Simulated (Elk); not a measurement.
LiH under changes of volume

One of the cells (8.449 Å³/atom); the others are scaled copies at fixed shape and fractional positions:

```
CELL_PARAMETERS angstrom
0.00000 2.03675 2.03675
2.03675 0.00000 2.03675
2.03675 2.03675 0.00000
ATOMIC_POSITIONS crystal
Li 0.00000 0.00000 0.00000
H 0.50000 0.50000 0.50000
```

```yaml
Program: Elk 11.2.3 (patched build)
Functional: PBEsol
Potentials_or_basis: APW+lo converged
rgkmax: 10
k_mesh: 11 × 11 × 11
Occupations: fermi-dirac, width 0.05 eV
Spin: no spin polarisation
```

```tsv
volume (Å³/atom)	energy over the lowest point (meV/atom)	gap on the mesh (eV)
7.942	0.00	2.94
8.111	?	?
8.280	2.20	2.96
8.449	4.33	2.97
8.618	7.08	2.98
8.787	10.39	2.99
8.956	14.21	3.00
```

What does the run at 8.111 Å³/atom give?

Energy over the lowest point 0.73 meV/atom; gap on the mesh 2.95 eV.

Worked out: A Birch-Murnaghan fit of order 3 (a polynomial in V^(-2/3)) to the other rows has its minimum at 7.87 Å³/atom, just outside them, with B0 = V·E''(V) = 37 GPa and B' = 3.1. It gives 0.73 meV/atom at 8.111 Å³/atom, against the run's 0.73. 

Energies are extrapolated to zero smearing.

Caveats: an odd mesh through Γ misses points on the zone boundary, where band edges often lie.

Run times: 7 timed runs behind this (PBEsol equation of state; inputs of 2 atoms) took 79 s to 1.7 min of wall time each (median 92 s), on 2 threads of Arm Neoverse V1. Launch command: `OMP_NUM_THREADS=2 elk`. The hosts were shared, so the times are rough.
